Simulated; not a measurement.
# Ta: a two-dimensional strain map

The task, for Ta: map the energy over biaxial and axial strain.

Computed with an electronic-structure code (DFT PBEsol, scalar-relativistic, plane waves, PAW, unless a step's input says otherwise).

## 1. The structure to begin with

Symmetry: Fm-3m, No. 225, cubic system. The conventional cell has a = 4.220 Å, b = 4.220 Å, c = 4.220 Å, α = 90.00°, β = 90.00°, γ = 90.00°. Ta (site symmetry m-3m) has 12 Ta at 2.98 Å as nearest neighbours.

Structure file:

```xyz
1
Lattice="0.0000 2.1100 2.1100 2.1100 0.0000 2.1100 2.1100 2.1100 0.0000" Properties=species:S:1:pos:R:3 pbc="T T T"
Ta    0.0000    0.0000    0.0000
```

No relaxation comes first: the listed cell is the starting point.

## 2. The reference cell

Reference values: F = -9806.2295 eV; pressure -5.92 GPa; largest force 0.000 eV/Å; gap on the mesh none (metal). It was computed beforehand with the settings of the runs below.

## 3. The scan: a two-dimensional strain map

The cell is strained by p along both x and y and by q along z, with fractional coordinates fixed.

## 4. Point p = -0.030, q = -0.030

Contents of input.yaml:

```yaml
crystal:
  lattice:
    - [0.0, 2.0467, 2.0467]
    - [2.0467, 0.0, 2.0467]
    - [2.0467, 2.0467, 0.0]
  atoms:
    - { symbol: Ta, position: [0.0, 0.0, 0.0] }
basis:
  ecutwfc: 420
kpoints:
  mp_grid: { grid: [20, 20, 20] }
hamiltonian:
  xc: pbesol
scf:
  occupations: { method: gaussian, width: 0.15 }
output:
  forces: true
  stress: true
  eigenvalues: true
```

Run with:

```
> dft run input.yaml --threads 1 --pin off --max-ram 1228MiB --backend cpu --events-out ev --progress --plain --runs-dir out
```

The log of the run (excerpt; [...] marks lines left out):

```text
Warning: RAYON_NUM_THREADS=1 ignored (pool sized by the plan → 1); use --threads N
[...]
Pseudopotentials: kind: paw
Pseudopotential: Ta, paw, valence charge 13, recommended cutoff 420 eV (normal), Ta.paw
Functional definition: PBEsol
[...]
Crystal: 1 atoms, lattice volume = 17.147 Å³
Basis set: ecut = 420 eV, 331 PW (Γ), exchange–correlation on 40×40×40 points (8 copies of the dense FFT grid, shifted against one another)
Bands: 11, of which v1, the nominal top of the filled ones, is band 7 counted from 1 (6 counted from 0)
Symmetry: 48 space group operations
Space group: Fm-3m (ITA 225), of the structure as read, at distance tolerance 2.6e-5 Å
k-points: 256 of 8000
[...]
SCF iter   1: F=—  HF=-9806.196855 eV  |F-HF|=—  |Δ(HF+E_count)|=         —  Δρ=2.76e-3  dr2=6.40e-4  ethr=1.77e-3  ⟨swp⟩=5.1  Hψ=15560  notcnv=0
[...]
SCF iter   6: F=-9806.196689 eV  HF=-9806.196689 eV  |F-HF|=3.09e-11  |Δ(HF+E_count)|=  5.26e-10  Δρ=9.21e-7  dr2=8.08e-11  ethr=8.54e-12  ⟨swp⟩=2.2  Hψ=8834  notcnv=0
[...]
SCF converged after 6 iterations
Free energy (F): -9806.196689 eV
[...]
E sigma→0 (E₀):  -9806.190373 eV
Entropy (-TS):   -0.012632 eV (-12.632 meV/atom)
Fermi energy:    19.938727 eV
[...]
--- Forces (eV/Å), atoms counted from 1 ---
  atom   1  Ta    -0.00000000    -0.00000000    -0.00000000
[...]
--- Stress (GPa, compression-positive) ---
       13.718084       0.000000       0.000000
        0.000000      13.718084       0.000000
        0.000000       0.000000      13.718084
  P = ⅓ Tr σ = 13.7181 GPa (137.181 kbar)
--- Band table (eV; the first three rows and the last of 256) ---
  k-point 0: bands = ["-47.3917", "-13.2723", "-13.2723", "-13.2723", "11.4362", "20.3235", "20.3235", "20.3235", "23.7083", "23.7083", "32.3240"]
[...]
```

Wall time 1.5 s (1 thread of an x86-64 CPU, shared host); peak memory 0.38 GiB.

## 5. p = -0.030, q = 0.000

Edit input.yaml of step 4 so:

```diff
@@ -2,4 +2,4 @@
   lattice:
-    - [0.0, 2.0467, 2.0467]
-    - [2.0467, 0.0, 2.0467]
+    - [0.0, 2.0467, 2.11]
+    - [2.0467, 0.0, 2.11]
     - [2.0467, 2.0467, 0.0]
```

Run with:

```
> dft run input.yaml --threads 1 --pin off --max-ram 1228MiB --backend cpu --events-out ev --progress --plain --runs-dir out
```

The log of the run (excerpt; [...] marks lines left out):

```text
Warning: RAYON_NUM_THREADS=1 ignored (pool sized by the plan → 1); use --threads N
[...]
Pseudopotentials: kind: paw
Pseudopotential: Ta, paw, valence charge 13, recommended cutoff 420 eV (normal), Ta.paw
Functional definition: PBEsol
[...]
Crystal: 1 atoms, lattice volume = 17.677 Å³
Basis set: ecut = 420 eV, 331 PW (Γ), exchange–correlation on 40×40×40 points (8 copies of the dense FFT grid, shifted against one another)
Bands: 11, of which v1, the nominal top of the filled ones, is band 7 counted from 1 (6 counted from 0)
Symmetry: 16 space group operations
Space group: I4/mmm (ITA 139), of the structure as read, at distance tolerance 2.6e-5 Å
k-points: 641 of 8000
[...]
SCF iter   1: F=—  HF=-9806.235424 eV  |F-HF|=—  |Δ(HF+E_count)|=         —  Δρ=3.00e-3  dr2=6.51e-4  ethr=1.77e-3  ⟨swp⟩=5.1  Hψ=39041  notcnv=0
[...]
SCF iter   6: F=-9806.235311 eV  HF=-9806.235311 eV  |F-HF|=2.18e-11  |Δ(HF+E_count)|=  5.91e-10  Δρ=7.31e-7  dr2=7.47e-11  ethr=1.18e-11  ⟨swp⟩=1.8  Hψ=22066  notcnv=0
[...]
SCF converged after 6 iterations
Free energy (F): -9806.235311 eV
[...]
E sigma→0 (E₀):  -9806.228500 eV
Entropy (-TS):   -0.013621 eV (-13.621 meV/atom)
Fermi energy:    19.250049 eV
[...]
--- Forces (eV/Å), atoms counted from 1 ---
  atom   1  Ta     0.00000000     0.00000000    -0.00000000
[...]
--- Stress (GPa, compression-positive) ---
        4.539975       0.000000       0.000000
        0.000000       4.539975       0.000000
        0.000000       0.000000       9.383391
  P = ⅓ Tr σ = 6.1544 GPa (61.544 kbar)
--- Band table (eV; the first three rows and the last of 641) ---
  k-point 0: bands = ["-48.1306", "-14.0590", "-14.0537", "-14.0537", "10.8855", "19.3938", "19.8173", "19.8173", "22.5967", "23.2192", "31.5947"]
[...]
```

It took 3.3 s on 1 thread of an x86-64 CPU, shared host; peak memory 0.46 GiB.

## 6. Point p = -0.030, q = 0.030

Edit input.yaml of step 5 so:

```diff
@@ -2,4 +2,4 @@
   lattice:
-    - [0.0, 2.0467, 2.11]
-    - [2.0467, 0.0, 2.11]
+    - [0.0, 2.0467, 2.1733]
+    - [2.0467, 0.0, 2.1733]
     - [2.0467, 2.0467, 0.0]
```

Run with:

```
> dft run input.yaml --threads 1 --pin off --max-ram 1228MiB --backend cpu --events-out ev --progress --plain --runs-dir out
```

The log of the run (excerpt; [...] marks lines left out):

```text
Warning: RAYON_NUM_THREADS=1 ignored (pool sized by the plan → 1); use --threads N
[...]
Pseudopotentials: kind: paw
Pseudopotential: Ta, paw, valence charge 13, recommended cutoff 420 eV (normal), Ta.paw
Functional definition: PBEsol
[...]
Crystal: 1 atoms, lattice volume = 18.208 Å³
Basis set: ecut = 420 eV, 347 PW (Γ), exchange–correlation on 40×40×40 points (8 copies of the dense FFT grid, shifted against one another)
Bands: 11, of which v1, the nominal top of the filled ones, is band 7 counted from 1 (6 counted from 0)
Symmetry: 16 space group operations
Space group: I4/mmm (ITA 139), of the structure as read, at distance tolerance 2.6e-5 Å
k-points: 641 of 8000
[...]
SCF iter   1: F=—  HF=-9806.258298 eV  |F-HF|=—  |Δ(HF+E_count)|=         —  Δρ=3.81e-3  dr2=1.11e-3  ethr=1.77e-3  ⟨swp⟩=5.1  Hψ=38947  notcnv=0
[...]
SCF iter   6: F=-9806.258100 eV  HF=-9806.258100 eV  |F-HF|=5.46e-12  |Δ(HF+E_count)|=  3.55e-10  Δρ=7.65e-7  dr2=3.34e-11  ethr=1.31e-11  ⟨swp⟩=2.3  Hψ=21524  notcnv=0
[...]
SCF converged after 6 iterations
Free energy (F): -9806.258100 eV
[...]
E sigma→0 (E₀):  -9806.250515 eV
Entropy (-TS):   -0.015169 eV (-15.169 meV/atom)
Fermi energy:    18.593300 eV
[...]
--- Forces (eV/Å), atoms counted from 1 ---
  atom   1  Ta     0.00000000     0.00000000     0.00000000
[...]
--- Stress (GPa, compression-positive) ---
       -3.138298       0.000000       0.000000
        0.000000      -3.138298       0.000000
        0.000000       0.000000       4.341823
  P = ⅓ Tr σ = -0.6449 GPa (-6.449 kbar)
--- Band table (eV; the first three rows and the last of 641) ---
  k-point 0: bands = ["-48.8314", "-14.8068", "-14.7872", "-14.7872", "10.3715", "18.5297", "19.3487", "19.3487", "21.5315", "22.7414", "30.9269"]
[...]
```

Wall time 3.7 s (1 thread of an x86-64 CPU, shared host); peak memory 0.44 GiB.

## 7. At p = 0.000, q = -0.030

Edit input.yaml of step 6 so:

```diff
@@ -2,5 +2,5 @@
   lattice:
-    - [0.0, 2.0467, 2.1733]
-    - [2.0467, 0.0, 2.1733]
-    - [2.0467, 2.0467, 0.0]
+    - [0.0, 2.11, 2.0467]
+    - [2.11, 0.0, 2.0467]
+    - [2.11, 2.11, 0.0]
   atoms:
```

Run with:

```
> dft run input.yaml --threads 1 --pin off --max-ram 1228MiB --backend cpu --events-out ev --progress --plain --runs-dir out
```

The log of the run (excerpt; [...] marks lines left out):

```text
[...]
SCF converged after 6 iterations
Free energy (F): -9806.245760 eV
[...]
E sigma→0 (E₀):  -9806.238718 eV
Entropy (-TS):   -0.014083 eV (-14.083 meV/atom)
Fermi energy:    18.592331 eV
[...]
--- Forces (eV/Å), atoms counted from 1 ---
  atom   1  Ta    -0.00000000     0.00000000    -0.00000000
[...]
--- Stress (GPa, compression-positive) ---
        1.324055       0.000000       0.000000
        0.000000       1.324055       0.000000
        0.000000       0.000000      -3.647345
  P = ⅓ Tr σ = -0.3331 GPa (-3.331 kbar)
--- Band table (eV; the first three rows and the last of 641) ---
  k-point 0: bands = ["-48.8597", "-14.8249", "-14.8232", "-14.8232", "10.3551", "18.9019", "18.9019", "19.3001", "21.8541", "22.4128", "30.8687"]
[...]
```

Run time: 3.6 s. Hardware: 1 thread of an x86-64 CPU, shared host; peak memory 0.46 GiB.

## 8. p = 0.000, q = 0.030

Edit input.yaml of step 7 so:

```diff
@@ -2,4 +2,4 @@
   lattice:
-    - [0.0, 2.11, 2.0467]
-    - [2.11, 0.0, 2.0467]
+    - [0.0, 2.11, 2.1733]
+    - [2.11, 0.0, 2.1733]
     - [2.11, 2.11, 0.0]
```

Run with:

```
> dft run input.yaml --threads 1 --pin off --max-ram 1228MiB --backend cpu --events-out ev --progress --plain --runs-dir out
```

The log of the run (excerpt; [...] marks lines left out):

```text
Warning: RAYON_NUM_THREADS=1 ignored (pool sized by the plan → 1); use --threads N
[...]
Pseudopotentials: kind: paw
Pseudopotential: Ta, paw, valence charge 13, recommended cutoff 420 eV (normal), Ta.paw
Functional definition: PBEsol
[...]
Crystal: 1 atoms, lattice volume = 19.351 Å³
Basis set: ecut = 420 eV, 363 PW (Γ), exchange–correlation on 48×48×40 points (8 copies of the dense FFT grid, shifted against one another)
Bands: 11, of which v1, the nominal top of the filled ones, is band 7 counted from 1 (6 counted from 0)
Symmetry: 16 space group operations
Space group: I4/mmm (ITA 139), of the structure as read, at distance tolerance 2.7e-5 Å
k-points: 641 of 8000
[...]
SCF iter   1: F=—  HF=-9806.202911 eV  |F-HF|=—  |Δ(HF+E_count)|=         —  Δρ=2.81e-3  dr2=6.37e-4  ethr=1.77e-3  ⟨swp⟩=5.0  Hψ=39037  notcnv=0
[...]
SCF iter   6: F=-9806.202851 eV  HF=-9806.202851 eV  |F-HF|=2.00e-11  |Δ(HF+E_count)|=  2.64e-10  Δρ=5.01e-7  dr2=1.93e-11  ethr=6.39e-12  ⟨swp⟩=2.1  Hψ=19610  notcnv=0
[...]
SCF converged after 6 iterations
Free energy (F): -9806.202851 eV
[...]
E sigma→0 (E₀):  -9806.195433 eV
Entropy (-TS):   -0.014837 eV (-14.837 meV/atom)
Fermi energy:    17.348296 eV
[...]
--- Forces (eV/Å), atoms counted from 1 ---
  atom   1  Ta    -0.00000000     0.00000000     0.00000000
[...]
--- Stress (GPa, compression-positive) ---
      -11.989958       0.000000       0.000000
        0.000000     -11.989958       0.000000
        0.000000       0.000000      -9.275397
  P = ⅓ Tr σ = -11.0851 GPa (-110.851 kbar)
--- Band table (eV; the first three rows and the last of 641) ---
  k-point 0: bands = ["-50.2571", "-16.2886", "-16.2836", "-16.2836", "9.3668", "17.5608", "17.9360", "17.9360", "20.3978", "20.9318", "29.4840"]
[...]
```

Run time: 4.1 s. Hardware: 1 thread of an x86-64 CPU, shared host; peak memory 0.47 GiB.

## 9. Point p = 0.030, q = -0.030

Edit input.yaml of step 8 so:

```diff
@@ -2,5 +2,5 @@
   lattice:
-    - [0.0, 2.11, 2.1733]
-    - [2.11, 0.0, 2.1733]
-    - [2.11, 2.11, 0.0]
+    - [0.0, 2.1733, 2.0467]
+    - [2.1733, 0.0, 2.0467]
+    - [2.1733, 2.1733, 0.0]
   atoms:
```

Run with:

```
> dft run input.yaml --threads 1 --pin off --max-ram 1228MiB --backend cpu --events-out ev --progress --plain --runs-dir out
```

The log of the run (excerpt; [...] marks lines left out):

```text
[...]
SCF converged after 6 iterations
Free energy (F): -9806.218878 eV
[...]
E sigma→0 (E₀):  -9806.211256 eV
Entropy (-TS):   -0.015244 eV (-15.244 meV/atom)
Fermi energy:    17.349005 eV
[...]
--- Forces (eV/Å), atoms counted from 1 ---
  atom   1  Ta    -0.00000000     0.00000000     0.00000000
[...]
--- Stress (GPa, compression-positive) ---
       -8.700341       0.000000       0.000000
        0.000000      -8.700341       0.000000
        0.000000       0.000000     -16.849186
  P = ⅓ Tr σ = -11.4166 GPa (-114.166 kbar)
--- Band table (eV; the first three rows and the last of 641) ---
  k-point 0: bands = ["-50.2294", "-16.2617", "-16.2544", "-16.2544", "9.3816", "17.6098", "17.6098", "18.3349", "20.1707", "21.1479", "29.5425"]
[...]
```

Wall time 3.7 s (1 thread of an x86-64 CPU, shared host); peak memory 0.44 GiB.

## 10. Point p = 0.030, q = 0.000

Edit input.yaml of step 9 so:

```diff
@@ -2,4 +2,4 @@
   lattice:
-    - [0.0, 2.1733, 2.0467]
-    - [2.1733, 0.0, 2.0467]
+    - [0.0, 2.1733, 2.11]
+    - [2.1733, 0.0, 2.11]
     - [2.1733, 2.1733, 0.0]
```

Run with:

```
> dft run input.yaml --threads 1 --pin off --max-ram 1228MiB --backend cpu --events-out ev --progress --plain --runs-dir out
```

The log of the run (excerpt; [...] marks lines left out):

```text
[...]
SCF converged after 6 iterations
Free energy (F): -9806.154946 eV
[...]
E sigma→0 (E₀):  -9806.147342 eV
Entropy (-TS):   -0.015207 eV (-15.207 meV/atom)
Fermi energy:    16.763019 eV
[...]
--- Forces (eV/Å), atoms counted from 1 ---
  atom   1  Ta    -0.00000000     0.00000000     0.00000000
[...]
--- Stress (GPa, compression-positive) ---
      -14.557114       0.000000       0.000000
        0.000000     -14.557114       0.000000
        0.000000       0.000000     -17.507894
  P = ⅓ Tr σ = -15.5407 GPa (-155.407 kbar)
--- Band table (eV; the first three rows and the last of 641) ---
  k-point 0: bands = ["-50.9254", "-16.9804", "-16.9793", "-16.9793", "8.9060", "17.1107", "17.1107", "17.4640", "19.7251", "20.2060", "28.8246"]
[...]
```

Wall time 4.2 s (1 thread of an x86-64 CPU, shared host); peak memory 0.47 GiB.

## 11. p = 0.030, q = 0.030

Edit input.yaml of step 10 so:

```diff
@@ -2,4 +2,4 @@
   lattice:
-    - [0.0, 2.1733, 2.11]
-    - [2.1733, 0.0, 2.11]
+    - [0.0, 2.1733, 2.1733]
+    - [2.1733, 0.0, 2.1733]
     - [2.1733, 2.1733, 0.0]
```

Run with:

```
> dft run input.yaml --threads 1 --pin off --max-ram 1228MiB --backend cpu --events-out ev --progress --plain --runs-dir out
```

The log of the run (excerpt; [...] marks lines left out):

```text
[...]
SCF converged after 6 iterations
Free energy (F): -9806.086480 eV
[...]
E sigma→0 (E₀):  -9806.079164 eV
Entropy (-TS):   -0.014631 eV (-14.631 meV/atom)
Fermi energy:    16.195816 eV
[...]
--- Forces (eV/Å), atoms counted from 1 ---
  atom   1  Ta    -0.00000000    -0.00000000     0.00000000
[...]
--- Stress (GPa, compression-positive) ---
      -19.373608       0.000000       0.000000
       -0.000000     -19.373608      -0.000000
        0.000000      -0.000000     -19.373608
  P = ⅓ Tr σ = -19.3736 GPa (-193.736 kbar)
--- Band table (eV; the first three rows and the last of 256) ---
  k-point 0: bands = ["-51.5828", "-17.6599", "-17.6599", "-17.6599", "8.4612", "16.6520", "16.6520", "16.6520", "19.2907", "19.2907", "28.1674"]
[...]
```

Run time: 1.7 s. Hardware: 1 thread of an x86-64 CPU, shared host; peak memory 0.36 GiB.

## 12. Point p = -0.030, q = -0.015

Edit input.yaml of step 11 so:

```diff
@@ -2,5 +2,5 @@
   lattice:
-    - [0.0, 2.1733, 2.1733]
-    - [2.1733, 0.0, 2.1733]
-    - [2.1733, 2.1733, 0.0]
+    - [0.0, 2.0467, 2.07835]
+    - [2.0467, 0.0, 2.07835]
+    - [2.0467, 2.0467, 0.0]
   atoms:
```

Run with:

```
> dft run input.yaml --threads 1 --pin off --max-ram 1228MiB --backend cpu --events-out ev --progress --plain --runs-dir out
```

The log of the run (excerpt; [...] marks lines left out):

```text
[...]
SCF converged after 6 iterations
Free energy (F): -9806.217816 eV
[...]
E sigma→0 (E₀):  -9806.211356 eV
Entropy (-TS):   -0.012919 eV (-12.919 meV/atom)
Fermi energy:    19.591404 eV
[...]
--- Forces (eV/Å), atoms counted from 1 ---
  atom   1  Ta     0.00000000     0.00000000     0.00000000
[...]
--- Stress (GPa, compression-positive) ---
        8.938376       0.000000       0.000000
        0.000000       8.938376      -0.000000
        0.000000      -0.000000      11.724904
  P = ⅓ Tr σ = 9.8672 GPa (98.672 kbar)
--- Band table (eV; the first three rows and the last of 641) ---
  k-point 0: bands = ["-47.7664", "-13.6709", "-13.6695", "-13.6695", "11.1560", "19.8499", "20.0652", "20.0652", "23.1470", "23.4621", "31.9513"]
[...]
```

It took 3.5 s on 1 thread of an x86-64 CPU, shared host; peak memory 0.46 GiB.

## 13. At p = -0.030, q = 0.015

Edit input.yaml of step 12 so:

```diff
@@ -2,4 +2,4 @@
   lattice:
-    - [0.0, 2.0467, 2.07835]
-    - [2.0467, 0.0, 2.07835]
+    - [0.0, 2.0467, 2.14165]
+    - [2.0467, 0.0, 2.14165]
     - [2.0467, 2.0467, 0.0]
```

Run with:

```
> dft run input.yaml --threads 1 --pin off --max-ram 1228MiB --backend cpu --events-out ev --progress --plain --runs-dir out
```

The log of the run (excerpt; [...] marks lines left out):

```text
[...]
SCF converged after 6 iterations
Free energy (F): -9806.248795 eV
[...]
E sigma→0 (E₀):  -9806.241603 eV
Entropy (-TS):   -0.014383 eV (-14.383 meV/atom)
Fermi energy:    18.917357 eV
[...]
--- Forces (eV/Å), atoms counted from 1 ---
  atom   1  Ta    -0.00000000     0.00000000     0.00000000
[...]
--- Stress (GPa, compression-positive) ---
        0.513954       0.000000       0.000000
        0.000000       0.513954      -0.000000
        0.000000       0.000000       6.895029
  P = ⅓ Tr σ = 2.6410 GPa (26.410 kbar)
--- Band table (eV; the first three rows and the last of 641) ---
  k-point 0: bands = ["-48.4854", "-14.4375", "-14.4259", "-14.4259", "10.6241", "18.9541", "19.5787", "19.5787", "22.0579", "22.9792", "31.2532"]
[...]
```

It took 3.6 s on 1 thread of an x86-64 CPU, shared host; peak memory 0.46 GiB.

## 14. Point p = -0.015, q = -0.030

Edit input.yaml of step 13 so:

```diff
@@ -2,5 +2,5 @@
   lattice:
-    - [0.0, 2.0467, 2.14165]
-    - [2.0467, 0.0, 2.14165]
-    - [2.0467, 2.0467, 0.0]
+    - [0.0, 2.07835, 2.0467]
+    - [2.07835, 0.0, 2.0467]
+    - [2.07835, 2.07835, 0.0]
   atoms:
```

Run with:

```
> dft run input.yaml --threads 1 --pin off --max-ram 1228MiB --backend cpu --events-out ev --progress --plain --runs-dir out
```

The log of the run (excerpt; [...] marks lines left out):

```text
Warning: RAYON_NUM_THREADS=1 ignored (pool sized by the plan → 1); use --threads N
[...]
Pseudopotentials: kind: paw
Pseudopotential: Ta, paw, valence charge 13, recommended cutoff 420 eV (normal), Ta.paw
Functional definition: PBEsol
[...]
Crystal: 1 atoms, lattice volume = 17.682 Å³
Basis set: ecut = 420 eV, 331 PW (Γ), exchange–correlation on 40×40×40 points (8 copies of the dense FFT grid, shifted against one another)
Bands: 11, of which v1, the nominal top of the filled ones, is band 7 counted from 1 (6 counted from 0)
Symmetry: 16 space group operations
Space group: I4/mmm (ITA 139), of the structure as read, at distance tolerance 2.6e-5 Å
k-points: 641 of 8000
[...]
SCF iter   1: F=—  HF=-9806.231567 eV  |F-HF|=—  |Δ(HF+E_count)|=         —  Δρ=2.69e-3  dr2=5.16e-4  ethr=1.77e-3  ⟨swp⟩=5.1  Hψ=39016  notcnv=0
[...]
SCF iter   6: F=-9806.231484 eV  HF=-9806.231484 eV  |F-HF|=5.82e-11  |Δ(HF+E_count)|=   1.40e-9  Δρ=1.33e-6  dr2=1.28e-10  ethr=2.70e-11  ⟨swp⟩=2.4  Hψ=24050  notcnv=0
[...]
SCF converged after 6 iterations
Free energy (F): -9806.231484 eV
[...]
E sigma→0 (E₀):  -9806.224973 eV
Entropy (-TS):   -0.013021 eV (-13.021 meV/atom)
Fermi energy:    19.252142 eV
[...]
--- Forces (eV/Å), atoms counted from 1 ---
  atom   1  Ta    -0.00000000     0.00000000     0.00000000
[...]
--- Stress (GPa, compression-positive) ---
        7.234578       0.000000       0.000000
        0.000000       7.234578       0.000000
        0.000000       0.000000       4.451223
  P = ⅓ Tr σ = 6.3068 GPa (63.068 kbar)
--- Band table (eV; the first three rows and the last of 641) ---
  k-point 0: bands = ["-48.1387", "-14.0641", "-14.0638", "-14.0638", "10.8812", "19.5954", "19.5954", "19.8040", "22.7583", "23.0568", "31.5796"]
[...]
```

Wall time 3.5 s (1 thread of an x86-64 CPU, shared host); peak memory 0.46 GiB.

## 15. Point p = -0.015, q = 0.000

Edit input.yaml of step 14 so:

```diff
@@ -2,4 +2,4 @@
   lattice:
-    - [0.0, 2.07835, 2.0467]
-    - [2.07835, 0.0, 2.0467]
+    - [0.0, 2.07835, 2.11]
+    - [2.07835, 0.0, 2.11]
     - [2.07835, 2.07835, 0.0]
```

Run with:

```
> dft run input.yaml --threads 1 --pin off --max-ram 1228MiB --backend cpu --events-out ev --progress --plain --runs-dir out
```

The log of the run (excerpt; [...] marks lines left out):

```text
[...]
SCF converged after 6 iterations
Free energy (F): -9806.241513 eV
[...]
E sigma→0 (E₀):  -9806.234837 eV
Entropy (-TS):   -0.013352 eV (-13.352 meV/atom)
Fermi energy:    18.593142 eV
[...]
--- Forces (eV/Å), atoms counted from 1 ---
  atom   1  Ta     0.00000000    -0.00000000     0.00000000
[...]
--- Stress (GPa, compression-positive) ---
       -0.862521       0.000000      -0.000000
        0.000000      -0.862521      -0.000000
       -0.000000      -0.000000       1.139621
  P = ⅓ Tr σ = -0.1951 GPa (-1.951 kbar)
--- Band table (eV; the first three rows and the last of 641) ---
  k-point 0: bands = ["-48.8677", "-14.8332", "-14.8315", "-14.8315", "10.3510", "18.8885", "19.0909", "19.0909", "21.9882", "22.2803", "30.8534"]
[...]
```

It took 3.7 s on 1 thread of an x86-64 CPU, shared host; peak memory 0.46 GiB.

## 16. p = -0.015, q = 0.030

Edit input.yaml of step 15 so:

```diff
@@ -2,4 +2,4 @@
   lattice:
-    - [0.0, 2.07835, 2.11]
-    - [2.07835, 0.0, 2.11]
+    - [0.0, 2.07835, 2.1733]
+    - [2.07835, 0.0, 2.1733]
     - [2.07835, 2.07835, 0.0]
```

Run with:

```
> dft run input.yaml --threads 1 --pin off --max-ram 1228MiB --backend cpu --events-out ev --progress --plain --runs-dir out
```

The log of the run (excerpt; [...] marks lines left out):

```text
[...]
SCF converged after 6 iterations
Free energy (F): -9806.238546 eV
[...]
E sigma→0 (E₀):  -9806.230923 eV
Entropy (-TS):   -0.015247 eV (-15.247 meV/atom)
Fermi energy:    17.957202 eV
[...]
--- Forces (eV/Å), atoms counted from 1 ---
  atom   1  Ta     0.00000000    -0.00000000     0.00000000
[...]
--- Stress (GPa, compression-positive) ---
       -7.793340       0.000000      -0.000000
        0.000000      -7.793340      -0.000000
       -0.000000      -0.000000      -2.895792
  P = ⅓ Tr σ = -6.1608 GPa (-61.608 kbar)
--- Band table (eV; the first three rows and the last of 641) ---
  k-point 0: bands = ["-49.5565", "-15.5612", "-15.5508", "-15.5508", "9.8558", "18.0373", "18.6256", "18.6256", "20.9619", "21.8144", "30.1887"]
[...]
```

Run time: 3.8 s. Hardware: 1 thread of an x86-64 CPU, shared host; peak memory 0.47 GiB.

(Continued in part 2 of 2.)

Hardware used for the timed runs behind this: one thread of Arm Neoverse V1 (where recorded). Some machines were shared with other jobs. The program was a development build.
